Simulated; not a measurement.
# A two-dimensional sheet of SnO: a line through an energy map, part 2 of 2

How does the energy of a two-dimensional sheet of SnO (4 atoms in the cell) vary with thickness: height of Sn4 above Sn1, all heights scaled alike, at lattice constant a of the sheet (both vectors scaled alike) = 4.126 Å?

DFT PBE+D3(BJ), scalar-relativistic, plane waves, PAW. The steps go on from the part before.

**7. The run at (4.126 Å, 2.364 Å)**

Contents of input.yaml:

```yaml
crystal:
  lattice:
    - [4.126, 0.0, 0.0]
    - [0.0, 4.126, 0.0]
    - [0.0, 0.0, 30.6334027786]
  atoms:
    - { symbol: Sn, position: [0.5, 0.0, 0.4614146685] }
    - { symbol: O, position: [0.0, 0.0, 0.5] }
    - { symbol: O, position: [0.5, 0.5, 0.5] }
    - { symbol: Sn, position: [0.0, 0.5, 0.5385853315] }
  periodic: [true, true, false]
basis:
  ecutwfc: 420
kpoints:
  mp_grid: { grid: [6, 6, 1] }
hamiltonian:
  xc: pbe
  dispersion: d3bj
scf:
  occupations: { method: gaussian, width: 0.02 }
output:
  forces: true
  stress: true
  eigenvalues: true
```

Run with:

```sh
dft run input.yaml --threads 1 --pin off --max-ram 3072MiB --backend cpu --events-out ev --progress --plain --runs-dir out
```

Output (excerpt; [...] marks lines left out):

```text
[...]
SCF converged after 7 iterations
Free energy (F): -13183.317265 eV
[...]
E sigma→0 (E₀):  -13183.317265 eV
Fermi energy:    -3.742675 eV
[...]
--- Forces (eV/Å), atoms counted from 1 ---
  atom   1  Sn     0.00000000     0.00000000     1.23731331
  atom   2  O      0.00000000     0.00000000     0.00000000
  atom   3  O      0.00000000     0.00000000     0.00000000
  atom   4  Sn     0.00000000     0.00000000    -1.23731331
[...]
--- 2D stress c σ (N/m, compression-positive) ---
       -5.423766       0.000000       0.000000
        0.000000      -5.423766       0.000000
        0.000000       0.000000       0.000000
  P = ½ c Tr σ = -5.4238 N/m
--- Band table (eV; the first three rows and the last of 10) ---
  k-point 0: bands = ["-25.4757", "-25.3087", "-25.3068", "-25.3061", "-25.3061", "-25.2892", "-25.2842", "-25.2734", "-25.2644", "-25.2644", "-22.3357", "-20.8249", "-11.0020", "-8.9723", "-8.7551", "-8.7551", "-6.4870", "-6.3618", "-6.3618", "-4.9512", "-2.5342", "-2.4632", "-0.1099", "-0.0767"]
[...]
```

It took 8.7 s on 1 thread of AMD EPYC 7R43 (Zen 3), shared host; peak memory 0.65 GiB.

From the log: gap on the mesh 2.42 eV; ionisation potential 4.95 eV; electron affinity 2.53 eV.

**8. Point (4.126 Å, 2.446 Å)**

input.yaml, as its differences from that of step 7:

```diff
@@ -6,6 +6,6 @@
   atoms:
-    - { symbol: Sn, position: [0.5, 0.0, 0.4614146685] }
+    - { symbol: Sn, position: [0.5, 0.0, 0.4600762603] }
     - { symbol: O, position: [0.0, 0.0, 0.5] }
     - { symbol: O, position: [0.5, 0.5, 0.5] }
-    - { symbol: Sn, position: [0.0, 0.5, 0.5385853315] }
+    - { symbol: Sn, position: [0.0, 0.5, 0.5399237397] }
   periodic: [true, true, false]
```

Run with:

```sh
dft run input.yaml --threads 1 --pin off --max-ram 3072MiB --backend cpu --events-out ev --progress --plain --runs-dir out
```

Output:

```text
Warning: RAYON_NUM_THREADS=1 ignored (pool sized by the plan → 1); use --threads N
[... 9 set-up lines as earlier in the session ...]
Crystal: 4 atoms, lattice volume = 521.499 Å³
Basis set: ecut = 420 eV, 10167 PW (Γ), exchange–correlation on 60×60×432 points (8 copies of the dense FFT grid, shifted against one another)
Bands: 24, of which v1, the nominal top of the filled ones, is band 20 counted from 1 (19 counted from 0)
[... 2 set-up lines as earlier in the session ...]
k-points: 10 of 36
[... 8 set-up lines as earlier in the session ...]
SCF iter   1: F=—  HF=-13183.226031 eV  |F-HF|=—  |Δ(HF+E_count)|=         —  Δρ=2.94e-3  dr2=1.30e-1  ethr=1.77e-3  ⟨swp⟩=8.8  Hψ=1211  notcnv=0
preconditioner: auto → Resta (q_TF=auto, 1.778 Å⁻¹)  ε∞=1.4  [insulator: Δε(μ)=2.402 eV  Ē_g=16.654 eV  σ=0.020 eV  W_gap=1.00  n_scr=52 (ndim 8)  ℏωp=10.3 eV  f_vac=0.793  D(μ)=0.00/eV (n_scr^D=0)  ε∞_Penn≈1.4  vacuum switching on, ρ_ref=2.0e-2 e/Å³]
SCF iter   2: F=—  HF=-13183.229234 eV  |F-HF|=—  |Δ(HF+E_count)|=   3.20e-3  Δρ=4.91e-3  dr2=1.48e-1  ethr=3.24e-4  ⟨swp⟩=4.9  Hψ=708  notcnv=0
SCF iter   3: F=—  HF=-13183.202373 eV  |F-HF|=—  |Δ(HF+E_count)|=   2.69e-2  Δρ=4.13e-4  dr2=1.61e-3  ethr=3.24e-4  ⟨swp⟩=2.8  Hψ=350  notcnv=0
SCF iter   4: F=—  HF=-13183.203704 eV  |F-HF|=—  |Δ(HF+E_count)|=   1.33e-3  Δρ=1.63e-4  dr2=1.68e-4  ethr=4.01e-6  ⟨swp⟩=3.9  Hψ=604  notcnv=0
SCF iter   5: F=—  HF=-13183.204313 eV  |F-HF|=—  |Δ(HF+E_count)|=   6.09e-4  Δρ=4.30e-5  dr2=1.04e-5  ethr=4.21e-7  ⟨swp⟩=3.2  Hψ=424  notcnv=0
SCF iter   6: F=—  HF=-13183.204359 eV  |F-HF|=—  |Δ(HF+E_count)|=   4.62e-5  Δρ=1.23e-5  dr2=6.68e-7  ethr=2.60e-8  ⟨swp⟩=3.4  Hψ=517  notcnv=0
SCF iter   7: F=-13183.204360 eV  HF=-13183.204360 eV  |F-HF|=4.41e-8  |Δ(HF+E_count)|=   8.60e-7  Δρ=3.27e-6  dr2=4.78e-8  ethr=2.50e-10  ⟨swp⟩=12.8  Hψ=1467  notcnv=0
SCF 1 converged in 7 iterations: F = -13183.204360 eV  dr2 = 4.78e-8
SCF converged after 7 iterations
Free energy (F): -13183.204360 eV
Harris-Foulkes:  -13183.204360 eV  (|F-HF|=4.41e-8)
Internal energy: -13183.204360 eV  (E = F + TS)
E sigma→0 (E₀):  -13183.204360 eV
Fermi energy:    -3.709469 eV
--- Per-component energies (eV) ---
  E_band       = -713.274574
  E_kinetic    = 711.274677
  E_local      = -57020.596396  (includes V_loc(G=0)·N_el)
  E_nonlocal   = 30.434491
  E_hartree    = 28357.863474
  E_xc         = -909.756306
  E_vxc        = -375.685674  (∫ρ·V_xc dr)
  E_paw        = -8583.846588  (= ΣΔE_a)
  E_vpaw       = -774.449442  (= ΣTr[D̂ρ^β])
  E_aug_tail   = 0.004751  (compensation charges beyond the density's cutoff)
  E_ewald      = 24231.904674
  E_disp       = -0.487137  (pairwise vdW)
  E_smearing   = -0.000000  (= −TS)
  E_closure    = -0.000000  (closes the sum)
  Σ components = -13183.204360   (vs F -13183.204360, Δ=0.00e0)
--- Forces (eV/Å), atoms counted from 1 ---
  atom   1  Sn     0.00000000     0.00000000     1.50635452
  atom   2  O     -0.00000000     0.00000000    -0.00000000
  atom   3  O     -0.00000000     0.00000000     0.00000000
  atom   4  Sn     0.00000000     0.00000000    -1.50635452
  max |Σ_I F_I| component: 6.46e-27 eV/Å
--- 2D stress c σ (N/m, compression-positive) ---
       -5.253835       0.000000       0.000000
        0.000000      -5.253835       0.000000
        0.000000       0.000000       0.000000
  P = ½ c Tr σ = -5.2538 N/m
--- Band table (eV; the first three rows and the last of 10) ---
  k-point 0: bands = ["-25.4116", "-25.2747", "-25.2709", "-25.2610", "-25.2610", "-25.2529", "-25.2453", "-25.2303", "-25.2248", "-25.2248", "-22.0992", "-20.6540", "-10.9509", "-9.0025", "-8.4818", "-8.4818", "-6.3364", "-6.1137", "-6.1137", "-4.9405", "-2.4784", "-2.3051", "-0.0984", "-0.0683"]
  k-point 1: bands = ["-25.4032", "-25.2741", "-25.2726", "-25.2662", "-25.2599", "-25.2477", "-25.2438", "-25.2419", "-25.2256", "-25.2255", "-21.9909", "-20.7345", "-10.9205", "-9.2390", "-8.4599", "-8.3434", "-6.5729", "-6.2981", "-6.0719", "-4.9478", "-1.9690", "-1.8684", "-0.8104", "0.1335"]
  k-point 2: bands = ["-25.3807", "-25.3026", "-25.2756", "-25.2727", "-25.2564", "-25.2515", "-25.2402", "-25.2333", "-25.2281", "-25.2247", "-21.7016", "-20.9705", "-10.7889", "-9.8390", "-8.2175", "-7.9533", "-6.9931", "-6.7787", "-5.9370", "-5.0736", "-1.6402", "-1.3731", "-0.9089", "-0.4967"]
  k-point 9: bands = ["-25.3624", "-25.3624", "-25.2751", "-25.2751", "-25.2493", "-25.2493", "-25.2217", "-25.2217", "-25.2209", "-25.2209", "-21.2036", "-21.2036", "-11.3498", "-11.3498", "-7.7190", "-7.7190", "-5.9141", "-5.9141", "-5.5603", "-5.5603", "-2.1916", "-2.1916", "-0.1930", "-0.1930"]
```

It took 8.8 s on 1 thread of AMD EPYC 7R43 (Zen 3), shared host; peak memory 0.64 GiB.

This gives gap on the mesh 2.46 eV; ionisation potential 4.94 eV; electron affinity 2.48 eV.

**9. Point (4.126 Å, 2.528 Å)**

input.yaml, as its differences from that of step 8:

```diff
@@ -6,6 +6,6 @@
   atoms:
-    - { symbol: Sn, position: [0.5, 0.0, 0.4600762603] }
+    - { symbol: Sn, position: [0.5, 0.0, 0.458737852] }
     - { symbol: O, position: [0.0, 0.0, 0.5] }
     - { symbol: O, position: [0.5, 0.5, 0.5] }
-    - { symbol: Sn, position: [0.0, 0.5, 0.5399237397] }
+    - { symbol: Sn, position: [0.0, 0.5, 0.541262148] }
   periodic: [true, true, false]
```

Run with:

```sh
dft run input.yaml --threads 1 --pin off --max-ram 3072MiB --backend cpu --events-out ev --progress --plain --runs-dir out
```

Output (excerpt; [...] marks lines left out):

```text
[...]
SCF converged after 7 iterations
Free energy (F): -13183.063447 eV
[...]
E sigma→0 (E₀):  -13183.063447 eV
Fermi energy:    -3.678327 eV
[...]
--- Forces (eV/Å), atoms counted from 1 ---
  atom   1  Sn     0.00000000     0.00000000     2.00089720
  atom   2  O      0.00000000     0.00000000     0.00000000
  atom   3  O      0.00000000     0.00000000    -0.00000000
  atom   4  Sn     0.00000000     0.00000000    -2.00089720
[...]
--- 2D stress c σ (N/m, compression-positive) ---
       -5.725832       0.000000       0.000000
        0.000000      -5.725832       0.000000
        0.000000       0.000000       0.000000
  P = ½ c Tr σ = -5.7258 N/m
--- Band table (eV; the first three rows and the last of 10) ---
  k-point 0: bands = ["-25.3539", "-25.2421", "-25.2370", "-25.2227", "-25.2178", "-25.2178", "-25.2030", "-25.1894", "-25.1866", "-25.1866", "-21.8606", "-20.4764", "-10.8964", "-9.0337", "-8.2077", "-8.2077", "-6.1821", "-5.8653", "-5.8653", "-4.9321", "-2.4245", "-2.1497", "-0.0813", "-0.0559"]
[...]
  ° read free of the cell's end (the report's vacuum.weakly_bound_levels)
```

Run time: 8.4 s. Hardware: 1 thread of AMD EPYC 7R43 (Zen 3), shared host; peak memory 0.64 GiB.

This gives gap on the mesh 2.51 eV; ionisation potential 4.93 eV; electron affinity 2.42 eV.

**10. Point (4.126 Å, 2.610 Å)**

input.yaml, as its differences from that of step 9:

```diff
@@ -6,6 +6,6 @@
   atoms:
-    - { symbol: Sn, position: [0.5, 0.0, 0.458737852] }
+    - { symbol: Sn, position: [0.5, 0.0, 0.4573994437] }
     - { symbol: O, position: [0.0, 0.0, 0.5] }
     - { symbol: O, position: [0.5, 0.5, 0.5] }
-    - { symbol: Sn, position: [0.0, 0.5, 0.541262148] }
+    - { symbol: Sn, position: [0.0, 0.5, 0.5426005563] }
   periodic: [true, true, false]
@@ -24 +24,5 @@
   eigenvalues: true
+  write_density: true
+  write_potential: true
+  elf: true
+  volumetric_format: npy
```

Run with:

```sh
dft run input.yaml --threads 1 --pin off --max-ram 3072MiB --backend cpu --events-out ev --progress --plain --runs-dir out
```

Output (excerpt; [...] marks lines left out):

```text
[...]
WARN: The output density's exchange-correlation potential varies sharply where the density is thin. Do not read a vacuum level from v_tot or v_xc, or from such a field of the output density. On a cell that repeats whose density bears no net charge and no dipole along the vacuum's axis use [...]
SCF converged after 7 iterations
Free energy (F): -13182.872336 eV
[...]
E sigma→0 (E₀):  -13182.872336 eV
Fermi energy:    -3.649379 eV
[...]
--- Forces (eV/Å), atoms counted from 1 ---
  atom   1  Sn     0.00000000     0.00000000     2.63690729
  atom   2  O      0.00000000     0.00000000    -0.00000000
  atom   3  O      0.00000000     0.00000000     0.00000000
  atom   4  Sn     0.00000000     0.00000000    -2.63690729
[...]
--- 2D stress c σ (N/m, compression-positive) ---
       -6.592745       0.000000       0.000000
        0.000000      -6.592745       0.000000
        0.000000       0.000000       0.000000
  P = ½ c Tr σ = -6.5927 N/m
--- Band table (eV; the first three rows and the last of 10) ---
  k-point 0: bands = ["-25.3023", "-25.2115", "-25.2054", "-25.1940", "-25.1769", "-25.1769", "-25.1627", "-25.1509", "-25.1501", "-25.1501", "-21.6220", "-20.2942", "-10.8396", "-9.0659", "-7.9342", "-7.9342", "-6.0253", "-5.6181", "-5.6181", "-4.9248", "-2.3739", "-2.0006", "-0.0766", "-0.0766"]
[...]
  ° read free of the cell's end (the report's vacuum.weakly_bound_levels)
```

Wall time 12 s (1 thread of AMD EPYC 7R43 (Zen 3), shared host); peak memory 0.64 GiB.

Read from this run: gap on the mesh 2.55 eV; ionisation potential 4.92 eV; electron affinity 2.37 eV.

Density in a lattice plane of the grid's cell (edges 4.13 and 30.63 Å, at 0.000 of the third edge), which holds Sn and O.

Values in e/Å³, 12 rows by 6 columns:
```
0.00 0.00 0.00 0.00 0.00 0.00
0.00 0.00 0.00 0.00 0.00 0.00
0.00 0.00 0.00 0.00 0.00 0.00
0.00 0.00 0.00 0.00 0.00 0.00
0.01 0.01 0.00 0.00 0.00 0.01
7.59 1.39 0.13 0.12 0.13 1.39
0.01 0.04 0.15 0.26 0.15 0.04
0.00 0.00 0.00 0.00 0.00 0.00
0.00 0.00 0.00 0.00 0.00 0.00
0.00 0.00 0.00 0.00 0.00 0.00
0.00 0.00 0.00 0.00 0.00 0.00
0.00 0.00 0.00 0.00 0.00 0.00
```
Columns run along the first of these edges and rows up along the second, over one cell in 6 and 12 even steps from the bottom left corner. Atoms in the plane (fractional): Sn at (0.50, 0.46), O at (0.00, 0.50).

ELF in the same plane.

Ten even steps from ' ' (0.00) to '@' (0.92):
```
            
            
            
            
            
            
            
            
..          
::%%......%%
..::--  --::
  ==@@@@@@==
    ..==..  
            
            
            
            
            
            
            
```
Columns run along the first of these edges and rows up along the second, over one cell in 6 and 20 even steps from the bottom left corner. Atoms in the plane (fractional): Sn at (0.50, 0.46), O at (0.00, 0.50).

Both are smooth fields of the valence electrons: close to the nuclei they are not physical.

Outside the cores ELF peaks at 0.94 outside the outer layer, 2.1 Å from Sn; 0.84 in the shell around O, 0.6 Å from O.

**11. Results**

This closing draws on all 2 parts.

```
thickness: height of Sn4 above Sn1, all heights scaled alike (Å)  step  energy (meV/atom)  slope (meV/atom per Å)  band gap on the k-mesh (eV)
                                                           2.118     3                  0                     −36                         2.06
                                                           2.200     4                2.1                      88                         2.20
                                                           2.282     5                 14                     208                         2.34
                                                           2.364     7                 36                     309                         2.42
                                                           2.446     8                 64                     377                         2.46
                                                           2.528     9                 99                     500                         2.51
                                                           2.610    10                147                     659                         2.55
```

Energies count from the lowest point of the line. Slopes come from the forces (and the stress, where the cell changes), not from differences of energies.

```tsv
run	outcome
step 6, run with ecutwfc 500 eV (against step 5)	-3.4 meV/atom
```

In words: The lowest point computed is at the end of the line, 2.118 Å, but the slope there points inward, so the minimum lies between it and the next point. The highest point computed, at 2.610 Å, lies 147 meV/atom above the lowest. This is one cut through a surface in two coordinates; the map's lowest point lies off it.

The gaps are Kohn-Sham values of a semilocal functional, not quasiparticle or optical gaps. Such gaps usually fall short of the measured ones.
